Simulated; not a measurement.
**ThSiS (I4/mmm): an atom of S hops into a vacancy**

One S atom is taken out of a 1×1×2 supercell of ThSiS (I4/mmm). 

Program: an electronic-structure code. Level of theory: DFT PBEsol, scalar-relativistic, plane waves, PAW. These are calculated values, not measurements.

## Step 1: The starting structure

The cell holds 11 atoms (S3Si4Th4): a = 8.902 Å, b = 8.902 Å, c = 17.803 Å, α = 154.91°, β = 154.91°, γ = 35.78°.

The empty site lies at (0.00, 0.00, 5.30) Å, and S1 starts at (0.00, 0.00, 11.65) Å.

As a file:

```xyz
11
Lattice="-1.9336 1.9336 8.4712 1.9336 -1.9336 8.4712 3.8671 3.8671 -16.9425" Properties=species:S:1:pos:R:3 pbc="T T T"
S     0.0000    0.0000   11.6460
S     1.9336    1.9336   -3.1747
Si    0.0000    1.9336    8.4712
Si    1.9336    0.0000    8.4712
Th    1.9336    1.9336    6.1174
Th    0.0000    0.0000    2.3539
S     1.9336    1.9336    3.1747
Si    1.9336    3.8671    0.0000
Si    3.8671    1.9336    0.0000
Th    3.8671    3.8671   -2.3539
Th    1.9336    1.9336   -6.1174
```

The cell is a 1×1×2 repeat of the one that an earlier session relaxed at this level (21.114 Å³/atom, 0.00 GPa).

## Step 2: The perfect supercell

input.yaml reads:

```yaml
crystal:
  lattice:
    - [-1.9335655428, 1.9335655428, 8.4712454039]
    - [1.9335655428, -1.9335655428, 8.4712454039]
    - [3.8671310856, 3.8671310856, -16.9424908078]
  atoms:
    - { symbol: S, position: [0.6873818212, 0.6873818212, 0.0] }
    - { symbol: S, position: [0.3126181788, 0.3126181788, 0.5] }
    - { symbol: Si, position: [1.0, 0.5, 0.25] }
    - { symbol: Si, position: [0.5, 1.0, 0.25] }
    - { symbol: Th, position: [0.8610661528, 0.8610661528, 0.5] }
    - { symbol: Th, position: [0.1389338472, 0.1389338472, 0.0] }
    - { symbol: S, position: [0.6873818212, 0.6873818212, 0.5] }
    - { symbol: S, position: [0.3126181788, 0.3126181788, 1.0] }
    - { symbol: Si, position: [1.0, 0.5, 0.75] }
    - { symbol: Si, position: [0.5, 1.0, 0.75] }
    - { symbol: Th, position: [0.8610661528, 0.8610661528, 1.0] }
    - { symbol: Th, position: [0.1389338472, 0.1389338472, 0.5] }
basis:
  ecutwfc: 420
  ecutrho_ratio: 4
kpoints:
  mp_grid: { grid: [4, 4, 4] }
hamiltonian:
  xc: pbesol
scf:
  occupations: { method: gaussian, width: 0.05 }
output:
  forces: true
  stress: true
  eigenvalues: true
```

Started as:

```console
dft run input.yaml --threads 8 --pin off --max-ram 12288MiB --backend cpu --events-out ev --progress --plain --runs-dir out
```

What it wrote (excerpt; [...] marks lines left out):

```text
Warning: RAYON_NUM_THREADS=8 ignored (pool sized by the plan → 8); use --threads N
[...]
Pseudopotentials: kind: paw
Pseudopotential: S, paw, valence charge 6, recommended cutoff 420 eV (normal), S.paw
Pseudopotential: Si, paw, valence charge 4, recommended cutoff 420 eV (normal), Si.paw
Pseudopotential: Th, paw, valence charge 12, recommended cutoff 420 eV (normal), Th.paw
Functional definition: PBEsol
[...]
Crystal: 12 atoms, lattice volume = 253.370 Å³
Basis set: ecut = 420 eV, 4971 PW (Γ), FFT grids on a1+a2+a3, a2, −a1+a2, exchange–correlation on 80×120×80 points (8 copies of the dense FFT grid, shifted against one another)
Bands: 56, of which v1, the nominal top of the filled ones, is band 44 counted from 1 (43 counted from 0)
Symmetry: 16 space group operations
Space group: I4/mmm (ITA 139), of the structure as read, at distance tolerance 6.3e-5 Å
k-points: 21 of 64
[...]
SCF iter   1: F=—  HF=-58266.892045 eV  |F-HF|=—  |Δ(HF+E_count)|=         —  Δρ=7.14e-3  dr2=1.70e-1  ethr=1.77e-3  ⟨swp⟩=8.0  Hψ=5870  notcnv=0  defer=3
[...]
SCF iter   7: F=-58266.872622 eV  HF=-58266.872622 eV  |F-HF|=5.89e-10  |Δ(HF+E_count)|=   5.46e-8  Δρ=1.52e-6  dr2=5.16e-9  ethr=1.14e-10  ⟨swp⟩=14.4  Hψ=5177  notcnv=0
[...]
SCF converged after 7 iterations
Free energy (F): -58266.872622 eV
[...]
E sigma→0 (E₀):  -58266.870781 eV
Entropy (-TS):   -0.003682 eV (-0.307 meV/atom)
Fermi energy:    12.422098 eV
[...]
--- Forces (eV/Å), atoms counted from 1 ---
  atom   1  S     -0.00000000     0.00000000     0.03139150
  atom   2  S      0.00000000     0.00000000    -0.03139150
  atom   3  Si     0.00000000     0.00000000     0.00000000
  atom   4  Si     0.00000000     0.00000000    -0.00000000
  atom   5  Th     0.00000000     0.00000000     0.09146872
  atom   6  Th    -0.00000000    -0.00000000    -0.09146872
  atom   7  S     -0.00000000     0.00000000     0.03139150
  atom   8  S      0.00000000     0.00000000    -0.03139150
[...]
--- Stress (GPa, compression-positive) ---
        0.070778       0.081747       0.000000
        0.081747       0.070778       0.000000
        0.000000       0.000000      -0.156401
  P = ⅓ Tr σ = -0.0049 GPa (-0.049 kbar)
--- Band table (eV; the first three rows and the last of 21) ---
[...]
```

Wall time 2.7 s (8 threads of Intel Xeon 6975P-C (Granite Rapids), shared host); peak memory 1.2 GiB.

Read off: volume 21.114 Å³/atom, pressure 0.00 GPa, metallic.

## Step 3: Relaxing the first end

Changes to input.yaml since step 2:

```diff
@@ -13,3 +13,2 @@
     - { symbol: S, position: [0.6873818212, 0.6873818212, 0.5] }
-    - { symbol: S, position: [0.3126181788, 0.3126181788, 1.0] }
     - { symbol: Si, position: [1.0, 0.5, 0.75] }
@@ -31 +30,4 @@
   eigenvalues: true
+relax:
+  f_tol: 0.03
+  max_steps: 30
```

Started as:

```console
dft run input.yaml --threads 8 --pin off --max-ram 12288MiB --backend cpu --events-out ev --progress --plain --runs-dir out
```

What it wrote (excerpt; [...] marks lines left out):

```text
Warning: output.stress: scf.convergence.dr2_threshold = 1e-7 eV (the SCF's general default) is looser than the 1.1e-9 eV advised for a printed stress (1e-10 eV for each atom of the cell: 11). What an SCF threshold leaves in a stress goes as its square root, and in the free energy as the [...]
Warning: RAYON_NUM_THREADS=8 ignored (pool sized by the plan → 8); use --threads N
[...]
Pseudopotentials: kind: paw
Pseudopotential: S, paw, valence charge 6, recommended cutoff 420 eV (normal), S.paw
Pseudopotential: Si, paw, valence charge 4, recommended cutoff 420 eV (normal), Si.paw
Pseudopotential: Th, paw, valence charge 12, recommended cutoff 420 eV (normal), Th.paw
Functional definition: PBEsol
[...]
Crystal: 11 atoms, lattice volume = 253.370 Å³
Basis set: ecut = 420 eV, 4971 PW (Γ), FFT grids on a1+a2+a3, a2, −a1+a2, exchange–correlation on 80×120×80 points (8 copies of the dense FFT grid, shifted against one another)
Bands: 52, of which v1, the nominal top of the filled ones, is band 41 counted from 1 (40 counted from 0)
Symmetry: 4 space group operations
Space group: Amm2 (ITA 38), of the structure as read, at distance tolerance 6.3e-5 Å
k-points: 21 of 64 (time reversal used)
[...]
SCF iter   1: F=—  HF=-57377.783200 eV  |F-HF|=—  |Δ(HF+E_count)|=         —  Δρ=7.20e-3  dr2=1.64e-1  ethr=1.77e-3  ⟨swp⟩=8.9  Hψ=5526  notcnv=0
[...]
relax step   1: F+E_penalty+E_count = -57377.75952697 eV  Δ(F+E_penalty+E_count) = +0.000e0 eV  max|allowed force component| = 5.722e-1 eV/Å  Δτ_max = 0.0000 Å  (6 SCF iters, dr2 threshold 2.25e-5 eV, accepted)
[...]
relax step   2: F+E_penalty+E_count = -57377.67045022 eV  Δ(F+E_penalty+E_count) = +8.908e-2 eV  max|allowed force component| = 7.360e-1 eV/Å  Δτ_max = 0.1969 Å  (7 SCF iters, dr2 threshold 2.05e-5 eV, rejected (line search))
[...]
relax step   3: F+E_penalty+E_count = -57377.84390103 eV  Δ(F+E_penalty+E_count) = -8.437e-2 eV  max|allowed force component| = 1.149e-1 eV/Å  Δτ_max = 0.0960 Å  (9 SCF iters, accepted)
[...]
SCF iter   4: F=—  HF=-57377.859128 eV  |F-HF|=—  |Δ(HF+E_count)|=   3.77e-5  Δρ=1.04e-4  dr2=6.18e-5  ethr=4.13e-7  ⟨swp⟩=2.0  Hψ=1438  notcnv=0  defer=103
```

## Step 4: The log goes on: one S removed, atoms relaxed

The log, continued:

```text
SCF iter   5: F=—  HF=-57377.859031 eV  |F-HF|=—  |Δ(HF+E_count)|=   9.70e-5  Δρ=2.80e-5  dr2=4.45e-6  ethr=7.54e-8  ⟨swp⟩=2.0  Hψ=1488  notcnv=0  defer=103
SCF iter   6: F=—  HF=-57377.859030 eV  |F-HF|=—  |Δ(HF+E_count)|=   8.02e-7  Δρ=8.31e-6  dr2=5.64e-7  ethr=5.42e-9  ⟨swp⟩=2.4  Hψ=1607  notcnv=0  defer=103
SCF iter   7: F=-57377.859030 eV  HF=-57377.859030 eV  |F-HF|=1.36e-8  |Δ(HF+E_count)|=   6.82e-8  Δρ=2.44e-6  dr2=2.73e-8  ethr=1.22e-10  ⟨swp⟩=17.0  Hψ=6119  notcnv=0
SCF 4 converged in 7 iterations: F = -57377.859030 eV  dr2 = 2.73e-8
relax step   4: F+E_penalty+E_count = -57377.85903015 eV  Δ(F+E_penalty+E_count) = -1.513e-2 eV  max|allowed force component| = 7.923e-2 eV/Å  Δτ_max = 0.0553 Å  (7 SCF iters, accepted)
SCF iter   1: F=—  HF=-57377.869437 eV  |F-HF|=—  |Δ(HF+E_count)|=         —  Δρ=1.44e-3  dr2=1.93e-2  ethr=2.37e-4  ⟨swp⟩=4.3  Hψ=2321  notcnv=0  defer=101
preconditioner: auto → Resta (q_TF=auto, 2.261 Å⁻¹)  ε∞=4.8  [insulator: Δε(μ)=0.052 eV  Ē_g=10.289 eV  σ=0.050 eV  W_gap=0.53  n_scr=44 (ndim 8)  ℏωp=20.1 eV  f_vac=0.000  D(μ)=2.50/eV (n_scr^D=8)  ε∞_Penn≈4.8]
SCF iter   2: F=—  HF=-57377.866123 eV  |F-HF|=—  |Δ(HF+E_count)|=   3.31e-3  Δρ=6.24e-4  dr2=9.23e-4  ethr=2.36e-5  ⟨swp⟩=3.0  Hψ=1755  notcnv=0  defer=101
SCF iter   3: F=—  HF=-57377.865949 eV  |F-HF|=—  |Δ(HF+E_count)|=   1.74e-4  Δρ=3.11e-4  dr2=2.14e-4  ethr=1.13e-6  ⟨swp⟩=2.0  Hψ=1421  notcnv=0  defer=101
SCF iter   4: F=—  HF=-57377.865929 eV  |F-HF|=—  |Δ(HF+E_count)|=   2.08e-5  Δρ=8.41e-5  dr2=8.84e-5  ethr=2.61e-7  ⟨swp⟩=2.0  Hψ=1408  notcnv=0  defer=101
SCF iter   5: F=—  HF=-57377.865822 eV  |F-HF|=—  |Δ(HF+E_count)|=   1.06e-4  Δρ=3.03e-5  dr2=4.22e-6  ethr=1.08e-7  ⟨swp⟩=2.0  Hψ=1284  notcnv=0  defer=101
SCF iter   6: F=—  HF=-57377.865822 eV  |F-HF|=—  |Δ(HF+E_count)|=   3.31e-7  Δρ=6.38e-6  dr2=1.51e-7  ethr=5.15e-9  ⟨swp⟩=2.0  Hψ=1311  notcnv=0  defer=101
SCF iter   7: F=-57377.865822 eV  HF=-57377.865822 eV  |F-HF|=1.08e-8  |Δ(HF+E_count)|=   9.44e-9  Δρ=1.89e-6  dr2=1.88e-8  ethr=1.22e-10  ⟨swp⟩=16.4  Hψ=5805  notcnv=0
SCF 5 converged in 7 iterations: F = -57377.865822 eV  dr2 = 1.88e-8
relax step   5: F+E_penalty+E_count = -57377.86582178 eV  Δ(F+E_penalty+E_count) = -6.792e-3 eV  max|allowed force component| = 4.353e-2 eV/Å  Δτ_max = 0.0286 Å  (7 SCF iters, accepted)
SCF iter   1: F=—  HF=-57377.867491 eV  |F-HF|=—  |Δ(HF+E_count)|=         —  Δρ=5.79e-4  dr2=3.23e-3  ethr=5.00e-5  ⟨swp⟩=2.1  Hψ=2023  notcnv=0  defer=101
preconditioner: auto → Resta (q_TF=auto, 2.261 Å⁻¹)  ε∞=4.8  [insulator: Δε(μ)=0.067 eV  Ē_g=10.280 eV  σ=0.050 eV  W_gap=0.65  n_scr=44 (ndim 8)  ℏωp=20.1 eV  f_vac=0.000  D(μ)=2.07/eV (n_scr^D=8)  ε∞_Penn≈4.8]
SCF iter   2: F=—  HF=-57377.866876 eV  |F-HF|=—  |Δ(HF+E_count)|=   6.15e-4  Δρ=2.56e-4  dr2=3.61e-4  ethr=3.93e-6  ⟨swp⟩=2.0  Hψ=1681  notcnv=0  defer=101
SCF iter   3: F=—  HF=-57377.866792 eV  |F-HF|=—  |Δ(HF+E_count)|=   8.39e-5  Δρ=1.02e-4  dr2=6.86e-5  ethr=4.40e-7  ⟨swp⟩=2.0  Hψ=1436  notcnv=0  defer=101
SCF iter   4: F=—  HF=-57377.866692 eV  |F-HF|=—  |Δ(HF+E_count)|=   9.93e-5  Δρ=4.27e-5  dr2=1.18e-5  ethr=8.37e-8  ⟨swp⟩=2.0  Hψ=1383  notcnv=0  defer=101
SCF iter   5: F=—  HF=-57377.866691 eV  |F-HF|=—  |Δ(HF+E_count)|=   1.04e-6  Δρ=1.88e-5  dr2=1.39e-6  ethr=1.44e-8  ⟨swp⟩=2.0  Hψ=1279  notcnv=0  defer=101
SCF iter   6: F=-57377.866691 eV  HF=-57377.866691 eV  |F-HF|=3.30e-8  |Δ(HF+E_count)|=   1.38e-7  Δρ=3.85e-6  dr2=6.67e-8  ethr=1.22e-10  ⟨swp⟩=13.2  Hψ=5838  notcnv=0
SCF 6 converged in 6 iterations: F = -57377.866691 eV  dr2 = 6.67e-8
relax step   6: F+E_penalty+E_count = -57377.86669113 eV  Δ(F+E_penalty+E_count) = -8.694e-4 eV  max|allowed force component| = 1.478e-2 eV/Å  Δτ_max = 0.0145 Å  (6 SCF iters, accepted)
SCF converged after 6 iterations
Free energy (F): -57377.866691 eV
Harris-Foulkes:  -57377.866691 eV  (|F-HF|=3.30e-8)
Internal energy: -57377.864064 eV  (E = F + TS)
E sigma→0 (E₀):  -57377.865378 eV
Entropy (-TS):   -0.002627 eV (-0.239 meV/atom)
Fermi energy:    11.756402 eV
--- Per-component energies (eV) ---
  E_band       = -20.566904
  E_kinetic    = 1387.252053
  E_local      = -2000.164024  (includes V_loc(G=0)·N_el)
  E_nonlocal   = 825.860590
  E_hartree    = 573.787586
  E_xc         = -2056.832038
  E_vxc        = -1168.234796  (∫ρ·V_xc dr)
  E_paw        = -51241.831422  (= ΣΔE_a)
  E_vpaw       = -212.858000  (= ΣTr[D̂ρ^β])
  E_aug_tail   = 0.000028  (compensation charges beyond the density's cutoff)
  E_ewald      = -4866.798243
  E_core_change = 0.861405  (= ΣΔE_core)
  E_smearing   = -0.002627  (= −TS)
  E_closure    = 0.000000  (closes the sum)
  Σ components = -57377.866691   (vs F -57377.866691, Δ=0.00e0)
--- Forces (eV/Å), atoms counted from 1 ---
  atom   1  S     -0.00000000     0.00000000    -0.00288205
  atom   2  S      0.00000000    -0.00000000    -0.01187882
  atom   3  Si     0.00800983    -0.01478188    -0.00008970
  atom   4  Si    -0.01478188     0.00800983    -0.00008970
  atom   5  Th     0.00000000    -0.00000000    -0.00250993
  atom   6  Th     0.00000000    -0.00000000    -0.00377194
  atom   7  S      0.00000000     0.00000000     0.01142559
  atom   8  Si    -0.00800983     0.01478188    -0.00008970
  atom   9  Si     0.01478188    -0.00800983    -0.00008970
  atom  10  Th     0.00000000    -0.00000000     0.01168386
  atom  11  Th    -0.00000000     0.00000000    -0.00184503
  max |Σ_I F_I| component: 1.37e-4 eV/Å
--- Stress (GPa, compression-positive) ---
       -2.016545      -0.472587      -0.000000
       -0.472587      -2.016545      -0.000000
       -0.000000       0.000000      -2.798859
  P = ⅓ Tr σ = -2.2773 GPa (-22.773 kbar)
--- Band table (eV; the first three rows and the last of 21) ---
  k-point 0: bands = ["-27.9483", "-27.9169", "-27.7971", "-27.7386", "-6.4797", "-6.3150", "-6.2885", "-6.2202", "-6.2153", "-5.9846", "-5.9331", "-5.8160", "-5.6001", "-5.5993", "-5.5501", "-5.5078", "-1.9143", "-1.6082", "-1.5586", "2.2281", "4.9041", "5.0962", "6.4296", "6.7296", "6.9248", "7.2234", "7.2516", "7.3157", "8.1940", "8.2828", "8.2876", "8.4234", "8.9166", "9.0622", "9.6352", "9.6491", "9.7119", "10.0554", "10.6207", "10.8241", "11.1176", "11.9513", "12.3980", "12.4406", "13.0242", "13.0292", "13.1321", "13.4322", "13.4409", "13.6103", "13.6142", "13.6272"]
  k-point 1: bands = ["-27.9450", "-27.9139", "-27.8002", "-27.7412", "-6.4441", "-6.3342", "-6.2334", "-6.1967", "-6.1305", "-6.0229", "-5.9165", "-5.8231", "-5.7972", "-5.7052", "-5.6485", "-5.6272", "-1.5765", "-1.3696", "-1.2725", "2.4043", "4.1075", "5.3595", "6.0701", "6.6732", "7.0212", "7.1228", "7.3099", "7.6212", "8.0018", "8.0235", "8.1586", "8.4480", "8.8272", "8.9677", "9.1547", "10.0264", "10.1688", "10.4777", "10.6445", "10.8234", "11.3438", "12.2219", "12.5620", "12.6763", "12.8512", "13.0933", "13.1778", "13.2484", "13.2971", "13.3496", "13.5427", "13.5603"]
  k-point 2: bands = ["-27.9415", "-27.9108", "-27.8035", "-27.7440", "-6.4084", "-6.3183", "-6.2361", "-6.0819", "-6.0133", "-5.9970", "-5.9865", "-5.9042", "-5.8967", "-5.8209", "-5.8198", "-5.7333", "-1.2510", "-1.0608", "-1.0385", "2.9974", "3.0533", "6.0684", "6.1926", "6.3308", "6.3866", "7.0744", "7.1729", "7.2594", "7.6983", "7.7376", "7.8799", "8.6082", "8.7751", "8.8941", "9.9915", "10.5593", "10.6783", "10.7381", "10.7858", "11.0289", "11.8365", "11.9228", "12.3963", "12.6420", "12.7227", "12.8571", "13.0178", "13.2366", "13.2814", "13.3127", "13.3441", "13.4614"]
  k-point 20: bands = ["-27.9414", "-27.9110", "-27.8034", "-27.7441", "-6.3779", "-6.2748", "-6.2700", "-6.0521", "-6.0012", "-5.9979", "-5.9715", "-5.9373", "-5.9103", "-5.8922", "-5.8163", "-5.7306", "-1.2127", "-1.0435", "-1.0423", "2.8726", "2.9788", "5.9345", "6.1260", "6.5929", "6.7153", "7.1338", "7.4030", "7.5400", "7.8565", "7.8745", "7.9188", "8.3097", "8.5889", "8.8767", "9.4340", "9.5924", "10.5706", "10.8053", "11.1382", "11.1555", "11.5395", "11.8927", "12.1629", "12.5639", "12.7498", "13.0070", "13.0964", "13.2134", "13.2410", "13.2862", "13.3058", "13.6157"]
--- Relaxed structure (6 steps of the walk, 5 accepted, 0 SCFs on fresh bases) ---
  F+E_penalty+E_count = -57377.86669113 eV   max|allowed force component| = 1.478e-2 eV/Å
  atoms:
    - { symbol: S, position: [0.6928023867875344, 0.6928023867875344, 1.765933519508051e-18] }
    - { symbol: S, position: [0.3140123815707586, 0.3140123815707586, 0.49999999999999994] }
    - { symbol: Si, position: [0.9864064915971431, 0.5158211797582279, 0.25261902076233345] }
    - { symbol: Si, position: [0.5158211797582279, 0.9864064915971431, 0.25261902076233345] }
    - { symbol: Th, position: [0.8609162207392476, 0.8609162207392476, 0.49999999999999994] }
    - { symbol: Th, position: [0.13158187536962854, 0.13158187536962854, -2.8935420797946187e-18] }
    - { symbol: S, position: [0.6905555164989643, 0.6905555164989643, 0.49999999999999994] }
    - { symbol: Si, position: [1.0105831382335608, 0.4811684500724762, 0.7473809792376664] }
    - { symbol: Si, position: [0.4811684500724762, 1.0105831382335608, 0.7473809792376664] }
    - { symbol: Th, position: [0.8642685613381741, 0.8642685613381741, 0.9999999999999999] }
    - { symbol: Th, position: [0.13926561923428343, 0.13926561923428343, 0.49999999999999994] }
```

It took 17 s on 8 threads of Intel Xeon 6975P-C (Granite Rapids), shared host; peak memory 1.1 GiB.

Step by step:

| step | energy from step 1 (eV/cell) | largest force component (eV/Å) |
| --- | --- | --- |
| 1 | 0.0000 | 0.5722 |
| 2x | 0.0891 | 0.7360 |
| 3 | -0.0844 | 0.1149 |
| 4 | -0.0995 | 0.0792 |
| 5 | -0.1063 | 0.0435 |
| 6 | -0.1072 | 0.0148 |

Step 1 is the start. 1 step was tried and not accepted (marked x).

The atom that moved most is Th6, by 0.12 Å.

## Step 5: Relaxing the second end

S1 now sits on the site that was empty.

Changes to input.yaml since step 3:

```diff
@@ -6,3 +6,3 @@
   atoms:
-    - { symbol: S, position: [0.6873818212, 0.6873818212, 0.0] }
+    - { symbol: S, position: [0.3126181788, 0.3126181788, 0.0] }
     - { symbol: S, position: [0.3126181788, 0.3126181788, 0.5] }
```

Started as:

```console
dft run input.yaml --threads 8 --pin off --max-ram 12288MiB --backend cpu --events-out ev --progress --plain --runs-dir out
```

What it wrote (excerpt; [...] marks lines left out):

```text
Warning: output.stress: scf.convergence.dr2_threshold = 1e-7 eV (the SCF's general default) is looser than the 1.1e-9 eV advised for a printed stress (1e-10 eV for each atom of the cell: 11). What an SCF threshold leaves in a stress goes as its square root, and in the free energy as the [...]
Warning: RAYON_NUM_THREADS=8 ignored (pool sized by the plan → 8); use --threads N
[...]
Pseudopotentials: kind: paw
Pseudopotential: S, paw, valence charge 6, recommended cutoff 420 eV (normal), S.paw
Pseudopotential: Si, paw, valence charge 4, recommended cutoff 420 eV (normal), Si.paw
Pseudopotential: Th, paw, valence charge 12, recommended cutoff 420 eV (normal), Th.paw
Functional definition: PBEsol
[...]
Crystal: 11 atoms, lattice volume = 253.370 Å³
Basis set: ecut = 420 eV, 4971 PW (Γ), FFT grids on a1+a2+a3, a2, −a1+a2, exchange–correlation on 80×120×80 points (8 copies of the dense FFT grid, shifted against one another)
Bands: 52, of which v1, the nominal top of the filled ones, is band 41 counted from 1 (40 counted from 0)
Symmetry: 4 space group operations
Space group: Amm2 (ITA 38), of the structure as read, at distance tolerance 6.3e-5 Å
k-points: 21 of 64 (time reversal used)
[...]
SCF iter   1: F=—  HF=-57377.783201 eV  |F-HF|=—  |Δ(HF+E_count)|=         —  Δρ=7.20e-3  dr2=1.64e-1  ethr=1.77e-3  ⟨swp⟩=9.0  Hψ=5513  notcnv=0
[...]
relax step   1: F+E_penalty+E_count = -57377.75952696 eV  Δ(F+E_penalty+E_count) = +0.000e0 eV  max|allowed force component| = 5.722e-1 eV/Å  Δτ_max = 0.0000 Å  (6 SCF iters, dr2 threshold 2.25e-5 eV, accepted)
[...]
relax step   2: F+E_penalty+E_count = -57377.67045061 eV  Δ(F+E_penalty+E_count) = +8.908e-2 eV  max|allowed force component| = 7.360e-1 eV/Å  Δτ_max = 0.1969 Å  (7 SCF iters, dr2 threshold 2.05e-5 eV, rejected (line search))
[...]
relax step   3: F+E_penalty+E_count = -57377.84390055 eV  Δ(F+E_penalty+E_count) = -8.437e-2 eV  max|allowed force component| = 1.149e-1 eV/Å  Δτ_max = 0.0960 Å  (9 SCF iters, accepted)
[...]
SCF iter   4: F=—  HF=-57377.859124 eV  |F-HF|=—  |Δ(HF+E_count)|=   3.85e-5  Δρ=1.04e-4  dr2=6.19e-5  ethr=4.13e-7  ⟨swp⟩=2.0  Hψ=1442  notcnv=0  defer=99
```

[end of part 1 of 2]
